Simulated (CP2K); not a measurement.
# CdPd (P4/mmm) in CP2K: equation of state

Aim: energy against volume of CdPd in PBE, for its equilibrium volume and stiffness.

Everything below comes from runs of CP2K 2026.2. Logs are shortened: lines on timing, memory, paths and dates and some standing lists are left out, and cuts for length are marked.

## 1. The structure

Symmetry: P4/mmm, No. 123, tetragonal system. The conventional cell has a = 3.028 Å, b = 3.028 Å, c = 3.631 Å, α = 90.00°, β = 90.00°, γ = 90.00°. Around Cd (site symmetry 4/mmm) lie 8 Pd at 2.81 Å and 4 Cd at 3.03 Å. Pd (site symmetry 4/mmm) has 8 Cd at 2.81 Å and 4 Pd at 3.03 Å as nearest neighbours.

## 2. Single point, PBE, 16.64 Å³/atom

File cdpd_eos.inp:

```
&GLOBAL
  PROJECT cdpd_eos
  RUN_TYPE ENERGY_FORCE
  PRINT_LEVEL LOW
&END GLOBAL
&FORCE_EVAL
  METHOD QS
  STRESS_TENSOR ANALYTICAL
  &DFT
    BASIS_SET_FILE_NAME BASIS_MOLOPT_UZH
    POTENTIAL_FILE_NAME POTENTIAL_UZH
    &MGRID
      CUTOFF 500
      REL_CUTOFF 60
      NGRIDS 5
    &END MGRID
    &QS
      METHOD GPW
      EPS_DEFAULT 1.0E-10
    &END QS
    &KPOINTS
      SCHEME MONKHORST-PACK 9 9 7
      GAMMA_CENTERED T
      SYMMETRY T
      SYMMETRY_BACKEND SPGLIB
    &END KPOINTS
    &SCF
      SCF_GUESS ATOMIC
      EPS_SCF 1.0E-6
      MAX_SCF 100
      ADDED_MOS 13
      CHOLESKY OFF
      EPS_EIGVAL 1.0E-7
      &DIAGONALIZATION ON
        ALGORITHM STANDARD
      &END DIAGONALIZATION
      &MIXING ON
        METHOD BROYDEN_MIXING
        ALPHA 0.4
        BETA 1.5
        NBUFFER 8
      &END MIXING
      &SMEAR ON
        METHOD FERMI_DIRAC
        ELECTRONIC_TEMPERATURE [K] 580.226
      &END SMEAR
    &END SCF
    &XC
      &XC_FUNCTIONAL PBE
      &END XC_FUNCTIONAL
    &END XC
    &PRINT
      &KPOINTS ON
      &END KPOINTS
      &MULLIKEN ON
      &END MULLIKEN
      &MO ON
        ENERGIES T
        OCCUPATION_NUMBERS T
        &EACH
          QS_SCF 0
        &END EACH
        ADD_LAST NUMERIC
      &END MO
    &END PRINT
  &END DFT
  &SUBSYS
    &CELL
      A 3.0276000000 0.0000000000 0.0000000000
      B 0.0000000000 3.0276000000 0.0000000000
      C 0.0000000000 0.0000000000 3.6310000000
      PERIODIC XYZ
    &END CELL
    &COORD
      SCALED
      Cd  0.0000000000 0.0000000000 0.0000000000
      Pd  0.5000000000 0.5000000000 0.5000000000
    &END COORD
    &KIND Cd
      BASIS_SET TZVP-MOLOPT-PBE-GTH-q12
      POTENTIAL GTH-PBE-q12
    &END KIND
    &KIND Pd
      BASIS_SET TZVP-MOLOPT-PBE-GTH-q18
      POTENTIAL GTH-PBE-q18
    &END KIND
    &PRINT
      &ATOMIC_COORDINATES ON
      &END ATOMIC_COORDINATES
      &CELL ON
      &END CELL
    &END PRINT
  &END SUBSYS
  &PRINT
    &FORCES ON
    &END FORCES
    &STRESS_TENSOR ON
    &END STRESS_TENSOR
  &END PRINT
&END FORCE_EVAL
```

Potentials or basis: POTENTIAL_UZH Cd GTH-PBE-q12, Pd GTH-PBE-q18; TZVP-MOLOPT-PBE-GTH basis.

On the command line:

```sh
> OMP_NUM_THREADS=1 cp2k.psmp -i cdpd_eos.inp -o cdpd_eos.out
```

cdpd_eos.out:

```text

 CP2K| version string:                                       CP2K version 2026.2
 CP2K| Input file name                                              cdpd_eos.inp

 GLOBAL| Force Environment number                                              1
 GLOBAL| Basis set file name                                    BASIS_MOLOPT_UZH
 GLOBAL| Potential file name                                       POTENTIAL_UZH
 GLOBAL| MM Potential file name                                     MM_POTENTIAL
 GLOBAL| Coordinate file name                                      __STD_INPUT__
 GLOBAL| Method name                                                        CP2K
 GLOBAL| Project name                                                   cdpd_eos
 GLOBAL| Run type                                                   ENERGY_FORCE
 GLOBAL| FFT library                                                       FFTW3
[... 6 lines left out ...]
 GLOBAL| Total number of message passing processes                             1
 GLOBAL| Number of threads for this process                                    1
 GLOBAL| CPU model name                                 Intel(R) Xeon(R) 6975P-C

 CELL| Volume [angstrom^3]:                                            33.283060
 CELL| Vector a [angstrom]:       3.028     0.000     0.000   |a| =     3.027600
 CELL| Vector b [angstrom]:       0.000     3.028     0.000   |b| =     3.027600
 CELL| Vector c [angstrom]:       0.000     0.000     3.631   |c| =     3.631000
 CELL| Angle (b,c), alpha [degree]:                                    90.000000
 CELL| Angle (a,c), beta  [degree]:                                    90.000000
 CELL| Angle (a,b), gamma [degree]:                                    90.000000
 CELL| Numerically orthorhombic:                                             YES
 CELL| Periodicity                                                           XYZ

 CELL_REF| Volume [angstrom^3]:                                        33.283060
 CELL_REF| Vector a [angstrom     3.028     0.000     0.000   |a| =     3.027600
 CELL_REF| Vector b [angstrom     0.000     3.028     0.000   |b| =     3.027600
 CELL_REF| Vector c [angstrom     0.000     0.000     3.631   |c| =     3.631000
 CELL_REF| Angle (b,c), alpha [degree]:                                90.000000
 CELL_REF| Angle (a,c), beta  [degree]:                                90.000000
 CELL_REF| Angle (a,b), gamma [degree]:                                90.000000
 CELL_REF| Numerically orthorhombic:                                         YES
 CELL_REF| Periodicity                                                       XYZ

[... 8 lines left out ...]
 TOTAL NUMBERS AND MAXIMUM NUMBERS

  Total number of            - Atomic kinds:                                   2
                             - Atoms:                                          2
                             - Shell sets:                                     2
                             - Shells:                                        21
                             - Primitive Cartesian functions:                 12
                             - Cartesian basis functions:                     81
                             - Spherical basis functions:                     69

  Maximum angular momentum of- Orbital basis functions:                        3
                             - Local part of the GTH pseudopotential:          2
                             - Non-local part of the GTH pseudopotential:      4

 MODULE QUICKSTEP: ATOMIC COORDINATES IN ANGSTROM

   Atom Kind Element         X             Y             Z       Z(eff)     Mass
      1    1 Cd   48      0.000000      0.000000      0.000000  12.0000 112.4110
      2    2 Pd   46      1.513800      1.513800      1.815500  18.0000 106.4200

 SCF PARAMETERS         Density guess:                                    ATOMIC
                        --------------------------------------------------------
                        max_scf:                                             100
[... 7 lines left out ...]
                        --------------------------------------------------------
                        level_shift [a.u.]:                             0.000000
                        added MOs                                        13    0
                        --------------------------------------------------------
                        Mixing method:                            BROYDEN_MIXING
[... 11 lines left out ...]
 *******************************************************************************
 BRILLOUIN| K-point scheme                                        Monkhorst-Pack
 BRILLOUIN| K-Point grid                                             9    9    7
 BRILLOUIN| Gamma-centered k-point mesh                                     ON
 BRILLOUIN| K-point symmetry accuracy                               0.100000E-05
 BRILLOUIN| K-Point point group symmetrization                                ON
 BRILLOUIN| Symmetry backend                                             SPGLIB
 BRILLOUIN| Symmetry reduction method                                    SPGLIB
 BRILLOUIN| Wavefunction type                                            COMPLEX
 BRILLOUIN| List of Kpoints [2 Pi/Bohr]                                       60
 BRILLOUIN| Number           Weight            X              Y              Z
 BRILLOUIN|     1           0.01411       -0.44444       -0.44444       -0.42857
 BRILLOUIN|     2           0.01411       -0.44444       -0.44444       -0.28571
 BRILLOUIN|     3           0.01411       -0.44444       -0.44444       -0.14286
 BRILLOUIN|     4           0.00705       -0.44444       -0.44444        0.00000
 BRILLOUIN|     5           0.02822       -0.44444       -0.33333       -0.42857
 BRILLOUIN|     6           0.02822       -0.44444       -0.33333       -0.28571
[... 32 lines left out ...]
 BRILLOUIN|    39           0.01411       -0.22222       -0.22222       -0.14286
 BRILLOUIN|    40           0.00705       -0.22222       -0.22222        0.00000
 [... further k-points ...]
 *******************************************************************************

 Extrapolation method: initial_guess

 Number of electrons:                                                         30
 Number of occupied orbitals:                                                 15
 Number of molecular orbitals:                                                28

 Number of orbital functions:                                                 69
 Number of independent orbital functions:                                     69

 SCF WAVEFUNCTION OPTIMIZATION

  Step     Update method      Time    Convergence         Total energy    Change
  ------------------------------------------------------------------------------
     1 NoMix/Diag. 0.40E+00    3.7     1.14817613      -173.0176011077 -1.73E+02
     2 Broy./Diag. 0.40E+00    3.0     0.17892219      -175.5956046620 -2.58E+00
     3 Broy./Diag. 0.40E+00    2.9     0.05064164      -173.5161014007  2.08E+00
     4 Broy./Diag. 0.40E+00    2.9     0.02262883      -172.8423443479  6.74E-01
     5 Broy./Diag. 0.40E+00    3.0     0.00737652      -172.7059498690  1.36E-01
     6 Broy./Diag. 0.40E+00    2.9     0.00929958      -172.7644567958 -5.85E-02
     7 Broy./Diag. 0.40E+00    3.0     0.00103084      -172.7547650625  9.69E-03
     8 Broy./Diag. 0.40E+00    2.9     0.00086209      -172.7483773034  6.39E-03
     9 Broy./Diag. 0.40E+00    2.9     0.00020969      -172.7522192851 -3.84E-03
    10 Broy./Diag. 0.40E+00    3.0     0.00006007      -172.7527177423 -4.98E-04
    11 Broy./Diag. 0.40E+00    3.1     0.00003520      -172.7524963908  2.21E-04
    12 Broy./Diag. 0.40E+00    3.1     0.00000444      -172.7524921253  4.27E-06
    13 Broy./Diag. 0.40E+00    3.1     0.00000562      -172.7524870403  5.08E-06
    14 Broy./Diag. 0.40E+00    3.1     0.00000083      -172.7524903992 -3.36E-06

  *** SCF run converged in    14 steps ***

  Electronic density on regular grids:        -29.9999999998        0.0000000002
  Core density on regular grids:               29.9999999980       -0.0000000020
  Total charge density on r-space grids:       -0.0000000018
  Total charge density g-space grids:          -0.0000000018

  Overlap energy of the core charge distribution:               0.00000000001365
  Self energy of the core charge distribution:               -295.01529706367290
  Core Hamiltonian energy:                                     77.21028090618029
  Hartree energy:                                              64.35916917030391
  Exchange-correlation energy:                                -19.30650287724266
  Electronic entropic energy:                                  -0.00014053459265
  Fermi energy:                                                 0.43082009641329

  Total energy:                                              -172.75249039915414
  Total energy (extrapolated to T->0):                       -172.75242013185780

 MO| EIGENVALUES AND OCCUPATION NUMBERS FOR K POINT 1
 MO|
 MO|  Index      Eigenvalue [a.u.]        Eigenvalue [eV]             Occupation
 MO|      1              -2.662391             -72.447357               2.000000
 MO|      2              -1.409088             -38.343232               2.000000
 MO|      3              -1.409004             -38.340943               2.000000
 MO|      4              -1.409002             -38.340884               2.000000
 MO|      5               0.087727               2.387182               2.000000
 MO|      6               0.097390               2.650127               2.000000
[... 20 lines left out ...]
 MO|     27               1.536689              41.815438               0.000000
 MO|     28               1.567751              42.660672               0.000000
 MO| Sum:                                                              28.000000
 MO| E(Fermi):            0.430820 a.u.         11.723211 eV

 MO| EIGENVALUES AND OCCUPATION NUMBERS FOR K POINT 2
 MO|
 MO|  Index      Eigenvalue [a.u.]        Eigenvalue [eV]             Occupation
 MO|      1              -2.662396             -72.447478               2.000000
 MO|      2              -1.409009             -38.341079               2.000000
 MO|      3              -1.409006             -38.340995               2.000000
 MO|      4              -1.408982             -38.340339               2.000000
 MO|      5               0.084447               2.297921               2.000000
 MO|      6               0.096735               2.632304               2.000000
[... 399 lines left out ...]
 MO| EIGENVALUES AND OCCUPATION NUMBERS FOR K POINT 14
 MO|
 MO|  Index      Eigenvalue [a.u.]        Eigenvalue [eV]             Occupation
 MO|      1              -2.662554             -72.451779               2.000000
 MO|      2              -1.409245             -38.347497               2.000000
 MO|      3              -1.409202             -38.346337               2.000000
 MO|      4              -1.406564             -38.274560               2.000000
 MO|      5               0.091663               2.494277               2.000000
 MO|      6               0.095311               2.593536               2.000000
[... 20 lines left out ...]
 MO|     27               1.397391              38.024952               0.000000
 MO|     28               1.456520              39.633927               0.000000
 MO| Sum:                                                              30.000041
 MO| E(Fermi):            0.430820 a.u.         11.723211 eV

 [... the levels of further k-points ...]

 !-----------------------------------------------------------------------------!
                     Mulliken Population Analysis

 #  Atom  Element  Kind  Atomic population                           Net charge
       1     Cd       1         11.887800                              0.112200
       2     Pd       2         18.112200                             -0.112200
 # Total charge                             30.000000                  0.000000

 !-----------------------------------------------------------------------------!

 ENERGY| Total FORCE_EVAL ( QS ) energy [hartree]           -172.752490957614214

 FORCES| Atomic forces [hartree/bohr]
 FORCES|   Atom     x               y               z               |f|
 FORCES|      1 -9.73022863E-11 -9.73640467E-11 -1.13849188E-10   1.78631269E-10
 FORCES|      2 -2.15045496E-12 -2.10159222E-12 -3.64819310E-11   3.66056339E-11
 FORCES| Sum    -9.94527413E-11 -9.94656389E-11 -1.50331119E-10
 FORCES| Total atomic force                                       2.05873035E-10

 STRESS| Analytical stress tensor [bar]
 STRESS|                        x                   y                   z
 STRESS|      x        7.41694185911E+04  -2.80003240700E-05  -6.43101450382E-06
 STRESS|      y       -2.80003240700E-05   7.41694185908E+04  -6.38423297054E-06
 STRESS|      z       -6.43101450382E-06  -6.38423297054E-06   8.61066611871E+04
 STRESS| 1/3 Trace                                             7.81484994563E+04
 STRESS| Determinant                                           4.73681582394E+14

 STRESS| Eigenvectors and eigenvalues of the analytical stress tensor [bar]
 STRESS|                        1                   2                   3
 STRESS| Eigenvalues   7.41694185630E+04   7.41694186190E+04   8.61066611871E+04
 STRESS|      x           0.705459640814      0.708750093603     -0.000000000539
 STRESS|      y           0.708750093603     -0.705459640814     -0.000000000535
 STRESS|      z           0.000000000759      0.000000000005      1.000000000000
```

Wall time 53 s (1 thread of Intel Xeon 6975P-C (Granite Rapids), shared host); peak memory 0.41 GiB.

What came out:

- Free energy: -4700.8343 eV
- Pressure: 7.8 GPa
- Band gap on the k mesh: none (metal or under the smearing width)
- Mulliken charges: Cd +0.11; Pd -0.11 e

Caveat: Mulliken charges move with the basis; the basis of atomic orbitals isn't converged, which shifts pressures, moduli and gaps.

(Part 1 of 2 ends here.)
